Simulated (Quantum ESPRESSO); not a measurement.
# CdPd (P4/mmm) in Quantum ESPRESSO: equation of state, part 2 of 2

Quantum ESPRESSO 7.5. The steps go on from the part before.

## (7) Single point, PBE, 17.31 Å³/atom

pw.in

```
&CONTROL
  calculation = 'scf'
  prefix = 'pwscf'
  outdir = './tmp'
  pseudo_dir = './pseudo'
  tprnfor = .true.
  tstress = .true.
  disk_io = 'nowf'
/
&SYSTEM
  ibrav = 0
  nat = 2
  ntyp = 2
  ecutwfc = 60
  ecutrho = 480
  nbnd = 22
  occupations = 'smearing'
  smearing = 'fd'
  degauss = 0.00367493
/
&ELECTRONS
  conv_thr = 4d-10
  electron_maxstep = 120
  mixing_beta = 0.5
/
ATOMIC_SPECIES
Cd   112.4140 Cd.pbe-dn-rrkjus_psl.0.3.1.UPF
Pd   106.4200 Pd_ONCV_PBE-1.0.oncvpsp.upf
CELL_PARAMETERS angstrom
   3.0674414110    0.0000000000    0.0000000000
   0.0000000000    3.0674414110    0.0000000000
   0.0000000000    0.0000000000    3.6787817953
ATOMIC_POSITIONS crystal
Cd     0.0000000000    0.0000000000    0.0000000000
Pd     0.5000000000    0.5000000000    0.5000000000
K_POINTS automatic
9 9 7 0 0 0
```

Potentials or basis: SSSP 1.3 efficiency PBE.

Run with:

```sh
> OMP_NUM_THREADS=1 pw.x -in pw.in > pw.out
```

pw.out:

```text
This program is part of the open-source Quantum ESPRESSO suite
     for quantum simulation of materials; please cite
         "P. Giannozzi et al., J. Phys.:Condens. Matter 21 395502 (2009);
         "P. Giannozzi et al., J. Phys.:Condens. Matter 29 465901 (2017);
         "P. Giannozzi et al., J. Chem. Phys. 152 154105 (2020);
     in publications or presentations arising from this work. More details at

     file Cd.pbe-dn-rrkjus_psl.0.3.1.UPF: wavefunction(s)  4D renormalized
     Message from routine setup:
     using ibrav=0 with symmetry is DISCOURAGED, use correct ibrav instead

     G-vector sticks info
     --------------------
     sticks:   dense  smooth     PW     G-vecs:    dense   smooth      PW
     Sum        1281     641    193                41529    14675    2459

     Using Slab Decomposition

     bravais-lattice index     =            0
     lattice parameter (alat)  =       5.7966  a.u.
     unit-cell volume          =     233.5894 (a.u.)^3
     number of atoms/cell      =            2
     number of atomic types    =            2
     number of electrons       =        30.00
     number of Kohn-Sham states=           22
     kinetic-energy cutoff     =      60.0000  Ry
     charge density cutoff     =     480.0000  Ry
     scf convergence threshold =      4.0E-10
     mixing beta               =       0.5000
     number of iterations used =            8  plain     mixing
     Exchange-correlation= PBE
                           (   1   4   3   4   0   0   0)

     celldm(1)=   5.796624  celldm(2)=   0.000000  celldm(3)=   0.000000
     celldm(4)=   0.000000  celldm(5)=   0.000000  celldm(6)=   0.000000

     crystal axes: (cart. coord. in units of alat)
               a(1) = (   1.000000   0.000000   0.000000 )
               a(2) = (   0.000000   1.000000   0.000000 )
               a(3) = (   0.000000   0.000000   1.199300 )

     reciprocal axes: (cart. coord. in units 2 pi/alat)
               b(1) = (  1.000000  0.000000  0.000000 )
               b(2) = (  0.000000  1.000000  0.000000 )
               b(3) = (  0.000000  0.000000  0.833820 )

     PseudoPot. # 1 for Cd read from file:
     Cd.pbe-dn-rrkjus_psl.0.3.1.UPF
     Pseudo is Ultrasoft + core correction, Zval = 12.0
     Generated using "atomic" code by A. Dal Corso  v.5.0.99 svn rev. 10869
     Using radial grid of 1239 points,  6 beta functions with:
                l(1) =   0
                l(2) =   0
                l(3) =   1
                l(4) =   1
                l(5) =   2
                l(6) =   2
     Q(r) pseudized with 0 coefficients

     PseudoPot. # 2 for Pd read from file:
     Pd_ONCV_PBE-1.0.oncvpsp.upf
     Pseudo is Norm-conserving, Zval = 18.0
     Generated using ONCVPSP code by D. R. Hamann
     Using radial grid of 1410 points,  6 beta functions with:
                l(1) =   0
                l(2) =   0
                l(3) =   1
                l(4) =   1
                l(5) =   2
                l(6) =   2

     atomic species   valence    mass     pseudopotential
     Cd               12.00   112.41400     Cd( 1.00)
     Pd               18.00   106.42000     Pd( 1.00)

     16 Sym. Ops., with inversion, found

   Cartesian axes

     site n.     atom                  positions (alat units)
         1        Cd     tau(   1) = (   0.0000000   0.0000000   0.0000000  )
         2        Pd     tau(   2) = (   0.5000000   0.5000000   0.5996499  )

     number of k points=    60  Fermi-Dirac smearing, width (Ry)=  0.0037
                       cart. coord. in units 2pi/alat
        k(    1) = (   0.0000000   0.0000000   0.0000000), wk =   0.0035273
        k(    2) = (   0.0000000   0.0000000   0.1191171), wk =   0.0070547
        k(    3) = (   0.0000000   0.0000000   0.2382343), wk =   0.0070547
        k(    4) = (   0.0000000   0.0000000   0.3573514), wk =   0.0070547
        k(    5) = (   0.0000000   0.1111111   0.0000000), wk =   0.0141093
        k(    6) = (   0.0000000   0.1111111   0.1191171), wk =   0.0282187
[... 52 lines left out ...]
        k(   59) = (   0.4444444   0.4444444   0.2382343), wk =   0.0282187
        k(   60) = (   0.4444444   0.4444444   0.3573514), wk =   0.0282187

     Dense  grid:    41529 G-vectors     FFT dimensions: (  45,  45,  50)

     Smooth grid:    14675 G-vectors     FFT dimensions: (  30,  30,  36)

     Initial potential from superposition of free atoms

     starting charge      29.9948, renormalised to      30.0000
     Starting wfcs are   19 randomized atomic wfcs +    3 random wfcs

     Self-consistent Calculation

     iteration #  1     ecut=    60.00 Ry     beta= 0.50
     Davidson diagonalization with overlap
     ethr =  1.00E-02,  avg # of iterations =  4.4

     Threshold (ethr) on eigenvalues was too large:
     Diagonalizing with lowered threshold

     Davidson diagonalization with overlap
     ethr =  7.07E-04,  avg # of iterations =  1.4

     total energy              =    -375.42868809 Ry
     estimated scf accuracy    <       0.20792586 Ry
[... 57 lines left out ...]
     iteration # 10     ecut=    60.00 Ry     beta= 0.50
     Davidson diagonalization with overlap
     ethr =  9.03E-12,  avg # of iterations =  1.4

     End of self-consistent calculation

          k = 0.0000 0.0000 0.0000 (  1809 PWs)   bands (ev):

   -68.7349 -34.4729 -34.4197 -34.4197   6.3243   6.4972   7.1881   7.2989
     7.2989   7.5170  12.1410  12.4980  13.8314  13.8314  14.0864  18.6291
    23.5609  23.5609  24.4503  29.8351  29.9487  31.6608
[... 351 lines left out ...]
   -68.7272 -34.4771 -34.4771 -34.4683   6.5606   6.8078   6.8226   7.5981
     7.8601  11.4425  11.6269  11.7624  13.8883  14.5312  18.5507  19.7528
    20.1769  20.7512  22.2311  22.5118  23.1596  24.4778

     the Fermi energy is    15.5705 ev

!    total energy              =    -375.51462970 Ry
     estimated scf accuracy    <          1.3E-11 Ry
     smearing contrib. (-TS)   =      -0.00028860 Ry
     internal energy E=F+TS    =    -375.51434110 Ry

     The total energy is F=E-TS. E is the sum of the following terms:
     one-electron contribution =    -119.01816885 Ry
     hartree contribution      =      82.94143846 Ry
     xc contribution           =     -67.80749933 Ry
     ewald contribution        =    -271.63011139 Ry

     convergence has been achieved in  10 iterations

     Forces acting on atoms (cartesian axes, Ry/au):

     atom    1 type  1   force =     0.00000000    0.00000000    0.00000000
     atom    2 type  2   force =     0.00000000    0.00000000    0.00000000

     Total force =     0.000000     Total SCF correction =     0.000000

     Computing stress (Cartesian axis) and pressure

          total   stress  (Ry/bohr**3)                   (kbar)     P=       10.78
   0.00005002   0.00000000   0.00000000            7.36        0.00        0.00
   0.00000000   0.00005002   0.00000000            0.00        7.36        0.00
   0.00000000   0.00000000   0.00011973            0.00        0.00       17.61

=------------------------------------------------------------------------------=
   JOB DONE.
=------------------------------------------------------------------------------=
```

Run time: 32 s. Hardware: 1 thread of Intel Xeon Platinum 8488C (Sapphire Rapids), shared host; peak memory 0.22 GiB.

Results:

```yaml
Free_energy: -5109.1368 eV
Pressure: 1.1 GPa
Band_gap_on_the_k_mesh: none (metal or under the smearing width)
```

## (8) Single point, PBE, 17.64 Å³/atom

pw.in: that of step 7 with these lines changed.

```diff
@@ -29,5 +29,5 @@
 CELL_PARAMETERS angstrom
-   3.0674414110    0.0000000000    0.0000000000
-   0.0000000000    3.0674414110    0.0000000000
-   0.0000000000    0.0000000000    3.6787817953
+   3.0869797812    0.0000000000    0.0000000000
+   0.0000000000    3.0869797812    0.0000000000
+   0.0000000000    0.0000000000    3.7022141582
 ATOMIC_POSITIONS crystal
```

Run with:

```sh
> OMP_NUM_THREADS=1 pw.x -in pw.in > pw.out
```

Run time: 33 s. Hardware: 1 thread of Intel Xeon Platinum 8488C (Sapphire Rapids), shared host; peak memory 0.22 GiB.

Results (log left out):

* Free energy: -5109.1373 eV
* Pressure: -1.1 GPa
* Band gap on the k mesh: none (metal or under the smearing width)

## (9) Equation of state, PBE

Potentials or basis: SSSP 1.3 efficiency PBE.

No new run: the results of the series are fitted here.

Results:

```yaml
Equilibrium_volume: 17.49 Å³/atom
Bulk_modulus_at_fixed_shape_and_positions: 113 GPa
Pressure_derivative_of_the_bulk_modulus: 5.4
```

Energy against volume, from the lowest point:
```tsv
volume (Å³/atom)	energy (meV/atom)
15.643	87.40
15.976	55.99
16.309	32.43
16.642	15.80
16.974	5.31
17.307	0.26
17.640	0.00
```

Caveat: the cell was scaled at fixed shape and fractional positions, which overstates the stiffness of a crystal with free parameters, most of all of layers and chains.
